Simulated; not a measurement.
# Mg: atomic chains, part 3 of 4

The question, for Mg: how chains of single atoms compare in energy, spacing and moment; the parent structure is relaxed first.

DFT r2SCAN, scalar-relativistic, plane waves, PAW. The steps go on from the part before.

## 8. Variant: ecutrho_ratio 4, dispersion d4

input.yaml

```yaml
crystal:
  lattice:
    - [9.0, 0.0, 0.0]
    - [0.0, 9.3, 0.0]
    - [0.0, 0.0, 3.0633512759]
  atoms:
    - { symbol: Mg, position: [0.5, 0.5, 0.0], spin: 0.5 }
basis:
  ecutwfc: 500
  ecutrho_ratio: 4
kpoints:
  mp_grid: { grid: [1, 1, 23] }
hamiltonian:
  xc: r2scan
  dispersion: d4
scf:
  occupations: { method: gaussian, width: 0.05 }
output:
  forces: true
  eigenvalues: true
  stress: true
magnetization:
  spin_polarized: true
```

On the command line:

```sh
dft run input.yaml --threads 2 --pin off --max-ram 5120MiB --backend cpu --events-out ev --progress --plain --runs-dir out
```

What it wrote:

```text
Warning: RAYON_NUM_THREADS=2 ignored (pool sized by the plan → 2); use --threads N
Engine: dft, x86_64-unknown-linux-gnu
Pseudopotentials: kind: paw
Pseudopotential: Mg, paw, valence charge 10, recommended cutoff 500 eV (meta_gga), Mg.paw
Functional definition: r2SCAN
  parameter k0 = 0.174
  parameter k1 = 0.065
  parameter a1 = 4.9479
  exchange = r2scan_x(k0 = k0, k1 = k1, a1 = a1)
  correlation = r2scan_c
Crystal: 1 atoms, lattice volume = 256.403 Å³
Basis set: ecut = 500 eV, 6539 PW (Γ), exchange–correlation on 288×288×96 points (64 copies of the dense FFT grid, shifted against one another)
Bands: 10, of which v1, the nominal top of the filled ones, is band 5 counted from 1 (4 counted from 0)
Symmetry: 8 space group operations
Space group: Pmmm (ITA 47), of the structure as read, at distance tolerance 6.4e-5 Å
Magnetic group: BNS 47.249 (UNI 347), of the structure as read, at distance tolerance 6.4e-5 Å
k-points: 12 of 23
Non-local potential: Mg, projectors of the file, l = 0: 3, l = 1: 2, l = 2: 1
PAW form: soft (Blöchl's): semilocal exchange-correlation on the pseudo side does not see the compensation charge
PAW frozen core: Mg, regenerated for the run's functional (the file was generated under x = pbe(κ = 0.804, μ = 0.2195149727645171), c = pbe(β = 0.06672455060314922))
PAW one-centre angular grid: Mg, 302 points (default); XC on 224 Gauss nodes
Initial density: superposition of atomic densities (neutral atoms: chi_scale 0, normalization atom)
Starting moments: Σ|m| = 0.5 μB on 1 of 1 site
Initial wavefunctions: pseudopotential atomic-orbital guess
Functional: x = r2scan, c = r2scan; τ floored in thin density (d = 2e-4 eV/Å³)
iter 1 solved again at ethr=2.46e-3 eV; its pass at ethr=3.10e-3 eV (dr2=2.46e-1 eV) is discarded
SCF iter   1: F=—  HF=-1924.892657 eV  |F-HF|=—  |Δ(HF+E_count)|=         —  Δρ=1.58e-2 (↑1.44e-2 ↓1.58e-2)  dr2=2.55e-1  dr2_τ=9.29e-4  dr2_m=5.06e-1  M=0.000 μB ∫|m|=0.020 μB  β_m=0.30  ethr=2.46e-3  ⟨swp⟩=1.0  Hψ=2183  notcnv=0
preconditioner: auto → Resta (q_TF=auto, 1.589 Å⁻¹)  ε∞=1.3  [insulator: Δε(μ)=0.425 eV  Ē_g=5.690 eV  σ=0.050 eV  W_gap=1.00  n_scr=20 (ndim 8)  ℏωp=3.3 eV  f_vac=0.691  D(μ)=0.00/eV (n_scr^D=0)  ε∞_Penn≈1.3  vacuum switching on, ρ_ref=2.3e-3 e/Å³]
spin=Collinear: Resta preconditioning applied to the charge; magnetization (m = ρ↑ − ρ↓) channel mixes plain (no charge-response kernel on spin).
SCF iter   2: F=—  HF=-1924.931916 eV  |F-HF|=—  |Δ(HF+E_count)|=   3.93e-2  Δρ=1.10e-2 (↑1.03e-2 ↓1.10e-2)  dr2=1.20e-1  dr2_τ=1.29e-3  dr2_m=2.51e-1  M=0.000 μB ∫|m|=0.018 μB  β_m=0.30  ethr=2.46e-3  ⟨swp⟩=2.6  Hψ=379  notcnv=0  κ⁻¹=1.0e0(r=1)
SCF iter   3: F=—  HF=-1924.964686 eV  |F-HF|=—  |Δ(HF+E_count)|=   3.28e-2  Δρ=7.48e-3 (↑7.48e-3 ↓7.19e-3)  dr2=2.17e-3  dr2_τ=6.50e-4  dr2_m=1.26e-1  M=0.000 μB ∫|m|=0.017 μB  β_m=0.30  ethr=1.20e-3  ⟨swp⟩=2.4  Hψ=394  notcnv=0  κ⁻¹=1.7e-3(r=2)
SCF iter   4: F=—  HF=-1924.983152 eV  |F-HF|=—  |Δ(HF+E_count)|=   1.85e-2  Δρ=5.24e-3 (↑5.24e-3 ↓5.15e-3)  dr2=5.06e-4  dr2_τ=3.26e-4  dr2_m=6.35e-2  M=0.000 μB ∫|m|=0.014 μB  β_m=0.30  ethr=2.17e-5  ⟨swp⟩=2.0  Hψ=433  notcnv=0  κ⁻¹=2.0e-4(r=3)
SCF iter   5: F=—  HF=-1924.992153 eV  |F-HF|=—  |Δ(HF+E_count)|=   9.00e-3  Δρ=3.76e-3 (↑3.62e-3 ↓3.76e-3)  dr2=3.68e-5  dr2_τ=1.60e-4  dr2_m=3.20e-2  M=0.000 μB ∫|m|=0.011 μB  β_m=0.30  ethr=5.06e-6  ⟨swp⟩=2.0  Hψ=432  notcnv=0  κ⁻¹=4.9e-5(r=4)
SCF iter   6: F=—  HF=-1924.996814 eV  |F-HF|=—  |Δ(HF+E_count)|=   4.66e-3  Δρ=2.62e-3 (↑2.62e-3 ↓2.62e-3)  dr2=1.84e-6  dr2_τ=7.97e-5  dr2_m=1.62e-2  M=0.000 μB ∫|m|=0.009 μB  β_m=0.30  ethr=3.68e-7  ⟨swp⟩=2.0  Hψ=481  notcnv=0
Mixer restart at iter 6: flushing history
spin-set hold released at iteration 6 (site moments contracting): the magnetisation degrees of freedom join the quasi-Newton model from the next iteration; the mixer history was flushed
SCF iter   7: F=—  HF=-1924.999385 eV  |F-HF|=—  |Δ(HF+E_count)|=   2.57e-3  Δρ=1.87e-3 (↑1.86e-3 ↓1.87e-3)  dr2=1.57e-6  dr2_τ=3.97e-5  dr2_m=8.17e-3  M=0.000 μB ∫|m|=0.008 μB  β_m=0.30  ethr=1.84e-8  ⟨swp⟩=3.0  Hψ=503  notcnv=0  κ⁻¹=1.0e0(r=1)
SCF iter   8: F=—  HF=-1925.002712 eV  |F-HF|=—  |Δ(HF+E_count)|=   3.33e-3  Δρ=2.84e-5 (↑2.84e-5 ↓2.80e-5)  dr2=1.38e-7  dr2_τ=9.90e-8  dr2_m=1.85e-6  M=-0.000 μB ∫|m|=0.003 μB  β_m=0.30  ethr=1.57e-8  ⟨swp⟩=4.1  Hψ=647  notcnv=0  κ⁻¹=1.7e-5(r=2)
SCF iter   9: F=—  HF=-1925.002731 eV  |F-HF|=—  |Δ(HF+E_count)|=   1.89e-5  Δρ=1.65e-5 (↑1.61e-5 ↓1.65e-5)  dr2=5.89e-8  dr2_τ=3.41e-8  dr2_m=6.21e-7  M=-0.000 μB ∫|m|=0.003 μB  β_m=0.30  ethr=1.00e-9  ⟨swp⟩=9.3  Hψ=1572  notcnv=0  κ⁻¹=7.4e-6(r=3)
SCF iter  10: F=—  HF=-1925.002741 eV  |F-HF|=—  |Δ(HF+E_count)|=   1.03e-5  Δρ=5.28e-6 (↑5.03e-6 ↓5.28e-6)  dr2=1.07e-9  dr2_τ=4.19e-10  dr2_m=6.23e-8  M=-0.000 μB ∫|m|=0.002 μB  β_m=0.30  ethr=5.89e-10  ⟨swp⟩=8.0  Hψ=1304  notcnv=0  κ⁻¹=8.3e-7(r=4)
SCF iter  11: F=—  HF=-1925.002742 eV  |F-HF|=—  |Δ(HF+E_count)|=   9.00e-7  Δρ=4.49e-6 (↑4.49e-6 ↓4.39e-6)  dr2=3.49e-10  dr2_τ=2.73e-10  dr2_m=4.63e-8  M=-0.000 μB ∫|m|=0.002 μB  β_m=0.30  ethr=1.07e-11  ⟨swp⟩=6.9  Hψ=1153  notcnv=0  κ⁻¹=1.4e-7(r=5)
SCF iter  12: F=—  HF=-1925.002744 eV  |F-HF|=—  |Δ(HF+E_count)|=   1.88e-6  Δρ=1.77e-6 (↑1.77e-6 ↓1.69e-6)  dr2=5.12e-10  dr2_τ=2.85e-11  dr2_m=6.86e-9  M=-0.000 μB ∫|m|=0.000 μB  β_m=0.30  ethr=3.49e-12  ⟨swp⟩=8.1  Hψ=1208  notcnv=0  κ⁻¹=7.3e-9(r=6)
SCF iter  13: F=—  HF=-1925.002744 eV  |F-HF|=—  |Δ(HF+E_count)|=   1.22e-7  Δρ=1.11e-6 (↑1.11e-6 ↓1.08e-6)  dr2=1.31e-10  dr2_τ=1.66e-11  dr2_m=2.79e-9  M=-0.000 μB ∫|m|=0.000 μB  β_m=0.30  ethr=3.49e-12  ⟨swp⟩=6.7  Hψ=1091  notcnv=0  κ⁻¹=5.2e-9(r=7)
SCF iter  14: F=—  HF=-1925.002744 eV  |F-HF|=—  |Δ(HF+E_count)|=   3.01e-8  Δρ=3.00e-7 (↑2.96e-7 ↓3.00e-7)  dr2=1.38e-10  dr2_τ=3.04e-12  dr2_m=1.46e-10  M=0.000 μB ∫|m|=0.000 μB  β_m=0.30  ethr=1.31e-12  ⟨swp⟩=5.5  Hψ=1041  notcnv=0  κ⁻¹=2.9e-9(r=8)
SCF iter  15: F=—  HF=-1925.002744 eV  |F-HF|=—  |Δ(HF+E_count)|=   1.86e-8  Δρ=8.25e-8 (↑7.60e-8 ↓8.25e-8)  dr2=5.28e-12  dr2_τ=2.42e-13  dr2_m=1.28e-11  M=0.000 μB ∫|m|=0.000 μB  β_m=0.30  ethr=1.31e-12  ⟨swp⟩=4.8  Hψ=932  notcnv=0  κ⁻¹=7.7e-10(r=8)
SCF iter  16: F=-1925.002744 eV  HF=-1925.002744 eV  |F-HF|=6.34e-10  |Δ(HF+E_count)|=   5.04e-9  Δρ=3.77e-8 (↑3.21e-8 ↓3.77e-8)  dr2=8.71e-13  dr2_τ=7.31e-14  dr2_m=2.56e-12  M=0.000 μB ∫|m|=0.000 μB  ethr=1.00e-12  ⟨swp⟩=4.0  Hψ=860  notcnv=0
SCF 1 converged in 16 iterations: F = -1925.002744 eV  dr2 = 8.71e-13
WARN: the starting moments were not kept: the SCF closed with an absolute magnetisation of 3.5e-6 μB, where they sum to 0.5 μB in size (1 site). That is at most 0.1 of that sum. Measured as dr2_m measures the in/out step, that magnetisation stands 8.7e-13 eV from none, at or under the dr2_threshold of 1.0e-7 eV: it is no larger than a step whose dr2_m would equal this threshold. The system may hold no moment; this SCF shows only that its start led to no more than that. To try another start: raise the starting moments (crystal.atoms[].spin, magnetization.per_species, magnetization.initial_magnetization, or on a non-collinear deck that types none of these the spinor_matrix: blocks that start its atoms; where the total moment is fixed, keep their sum and leave initial_magnetization as it is; typed ones take the place of any that the run laid by itself, positive ones on a crystal's lanthanoids without a Hubbard term where scf.initial_density.shell_occupations: [] is typed) or, if the notice of its spin-set hold's release reads "site moments contracting" or "site moments show no strong build", lengthen the hold (scf.mixing.spin_hold: { on: { confirm: 4 } }). Each may lead to a state that holds a moment. A second SCF, from the converged charge density, with the starting moments and any scf.initial_density.shell_occupations laid on it anew, would have followed, and was not run: the deck does not ask for one (magnetization.retry_lost_moments is false, the default). To let it run, set magnetization.retry_lost_moments: true and run the deck again, where that key's refused combinations let it; where memory then withholds it, that run's warning says so.
this state was not tested for a lower state beside it, because the mixer in use, unlike msr1, does not test its closes by its own steps (another_mixer; see scf.mixing.algorithm and scf.lower_state_search)
SCF converged after 16 iterations
Magnetization: 0.0000 μB (5.0000 up, 5.0000 down)
Absolute magnetization: 0.0000 μB (∫|ρ↑−ρ↓|, with the PAW one-centre terms)
Spin contamination: 0.0000 ħ² per cell (⟨S²⟩ above its minimum at these occupations)
Per-site moments (μB) at R_I (Å): [(-1.2893935041275865e-6, 1.26363240130875)]
Free energy (F): -1925.002744 eV
Harris-Foulkes:  -1925.002744 eV  (|F-HF|=6.34e-10)
Internal energy: -1925.002744 eV  (E = F + TS)
E sigma→0 (E₀):  -1925.002744 eV
Fermi energy:    -1.468512 eV
--- Per-component energies (eV) ---
  E_band       = -451.173059
  E_kinetic    = 72.518474
  E_local      = -2691.185072  (includes V_loc(G=0)·N_el)
  E_nonlocal   = 96.768691
  E_hartree    = 1074.237844
  E_xc         = -24.379378
  E_vxc        = -35.783981  (∫ρ·V_xc dr)
  E_paw        = -296.869205  (= ΣΔE_a)
  E_vpaw       = -44.640691  (= ΣTr[D̂ρ^β])
  E_aug_tail   = -0.000001  (compensation charges beyond the density's cutoff)
  E_vtau       = 2.673847  (kinetic-family band-sum trace: ∫τ·v_τ [+ j·A + Jᵃ·Aᵃ] dr)
  E_ewald      = -156.063069
  E_disp       = -0.004820  (pairwise vdW)
  E_core_change = -0.026208  (= ΣΔE_core)
  E_smearing   = -0.000000  (= −TS)
  E_closure    = 0.000000  (closes the sum)
  Σ components = -1925.002744   (vs F -1925.002744, Δ=0.00e0)
--- Forces (eV/Å), atoms counted from 1 ---
  atom   1  Mg    -0.00000000     0.00000000     0.00000000
  max |Σ_I F_I| component: 2.52e-29 eV/Å
--- Stress (GPa, compression-positive) ---
       -0.033683       0.000000       0.000000
        0.000000      -0.023901       0.000000
        0.000000       0.000000      -0.006396
  P = ⅓ Tr σ = -0.0213 GPa (-0.213 kbar)
--- Band table (eV; the first three rows and the last of 24) ---
  k-point 0 ↑: bands = ["-81.5839", "-46.7359", "-46.7359", "-46.5653", "-5.3393", "-1.2503", "-1.2336", "0.4943", "1.3410", "2.4892"]
  k-point 1 ↑: bands = ["-81.5838", "-46.7359", "-46.7358", "-46.5658", "-5.3067", "-1.2187", "-1.2020", "0.5246", "1.3721", "2.5211"]
  k-point 2 ↑: bands = ["-81.5838", "-46.7358", "-46.7357", "-46.5673", "-5.2091", "-1.1238", "-1.1071", "0.6154", "1.4654", "2.6168"]
  k-point 11 ↓: bands = ["-81.5821", "-46.7335", "-46.7334", "-46.5921", "-1.6903", "-0.4989", "2.5144", "2.5305", "3.3883", "3.4072"]
```

Run time: 21 s. Hardware: 2 threads of Intel Xeon Platinum 8488C (Sapphire Rapids), shared host; peak memory 1 GiB.

```tsv
run	ending	energy change	pressure (GPa)	gap (eV)	force (eV/Å)	cycles	time
step 6	converged	0	0.0	0.44	0.00	-	1.7 min
variant	converged	-4.8 meV/atom (offset of the dispersion model)	0.0	0.44	0.00	16	21 s
```

Changing the dispersion term moves the energy by -4.8 meV/atom. The dispersion term adds attraction between atoms.

Read-outs of the relaxation:

```
excess energy (eV per host atom)       : 1.381
period (Å)                             : 3.063
gap on the mesh (eV)                   : 0.44
highest filled level under vacuum (eV) : 2.56
moment (μB per cell)                   : 0.00
```

## 9. Building the dimerised chain

It is made as the one before and holds 2 Mg.

The cell holds 2 Mg: a = 9.000 Å, b = 9.300 Å, c = 5.546 Å, α = 90.00°, β = 90.00°, γ = 90.00°.

## 10. The relaxation run

Pressure and volume refer to the whole cell with its vacuum; only the period along c may change.

input.yaml

```yaml
crystal:
  lattice:
    - [9.0, 0.0, 0.0]
    - [0.0, 9.3, 0.0]
    - [0.0, 0.0, 5.545660498]
  atoms:
    - { symbol: Mg, position: [0.5, 0.5, 0.0], spin: 0.5 }
    - { symbol: Mg, position: [0.5, 0.5, 0.465], spin: 0.5 }
basis:
  ecutwfc: 500
kpoints:
  mp_grid: { grid: [1, 1, 12] }
hamiltonian:
  xc: r2scan
scf:
  occupations: { method: gaussian, width: 0.05 }
output:
  forces: true
  stress: true
  eigenvalues: true
  populations: true
  write_density: true
  write_potential: true
  elf: true
  volumetric_format: npy
magnetization:
  spin_polarized: true
relax:
  adjacent_minimum: "off"
  f_tol: 0.01
  max_steps: 45
  cell: { fix: [a, b, alpha, beta, gamma], stress_tol: 0.03 }
```

On the command line:

```sh
dft run input.yaml --threads 2 --pin off --max-ram 5120MiB --backend cpu --events-out ev --progress --plain --runs-dir out
```

What it wrote, shortened:

```text
Warning: RAYON_NUM_THREADS=2 ignored (pool sized by the plan → 2); use --threads N
[...]
Pseudopotentials: kind: paw
Pseudopotential: Mg, paw, valence charge 10, recommended cutoff 500 eV (meta_gga), Mg.paw
Functional definition: r2SCAN
[...]
Crystal: 2 atoms, lattice volume = 464.172 Å³
Basis set: ecut = 500 eV, 11785 PW (Γ), exchange–correlation on 288×288×180 points (64 copies of the dense FFT grid, shifted against one another)
[...]
spin=Collinear: Resta preconditioning applied to the charge; magnetization (m = ρ↑ − ρ↓) channel mixes plain (no charge-response kernel on spin).
[...]
spin=Collinear: LDOS preconditioning applied to the charge; magnetization (m = ρ↑ − ρ↓) channel mixes plain (no charge-response kernel on spin).
[...]
SCF iter   5: F=—  HF=-3849.853881 eV  |F-HF|=—  |Δ(HF+E_count)|=   4.98e-4  Δρ=4.52e-4 (↑4.52e-4 ↓3.97e-4)  dr2=5.48e-3  dr2_τ=7.13e-6  dr2_m=1.85e-4  M=0.500 μB ∫|m|=0.521 μB  β_m=1.20  ethr=2.38e-5  ⟨swp⟩=2.1  Hψ=310  notcnv=0  κ⁻¹=1.3e-3(r=4)
```

## 11. The log goes on: dimerised chain of atoms

The log, continued, shortened:

```text
SCF iter   6: F=—  HF=-3849.826161 eV  |F-HF|=—  |Δ(HF+E_count)|=   2.77e-2  Δρ=1.21e-3 (↑8.71e-4 ↓1.21e-3)  dr2=9.99e-3  dr2_τ=1.78e-5  dr2_m=4.03e-3  M=0.500 μB ∫|m|=0.562 μB  β_m=1.20  ethr=2.38e-5  ⟨swp⟩=3.1  Hψ=464  notcnv=0  κ⁻¹=1.9e-4(r=5)
[...]
at 3 of the mixer's solves, the last at iteration 21, it left a direction of its history that read negative out of its fit and stepped the other way along it
[...]
spin=Collinear: LDOS preconditioning applied to the charge; magnetization (m = ρ↑ − ρ↓) channel mixes plain (no charge-response kernel on spin).
[...]
SCF iter  11: F=—  HF=-3849.955834 eV  |F-HF|=—  |Δ(HF+E_count)|=   3.75e-7  Δρ=1.39e-6 (↑1.38e-6 ↓1.39e-6)  dr2=1.99e-8  dr2_τ=1.23e-10  dr2_m=5.14e-9  M=0.000 μB ∫|m|=0.000 μB  β_m=0.30  ethr=4.50e-10  ⟨swp⟩=11.1  Hψ=1300  notcnv=0  κ⁻¹=8.2e-6(r=8)
```

(Continued in part 4 of 4.)
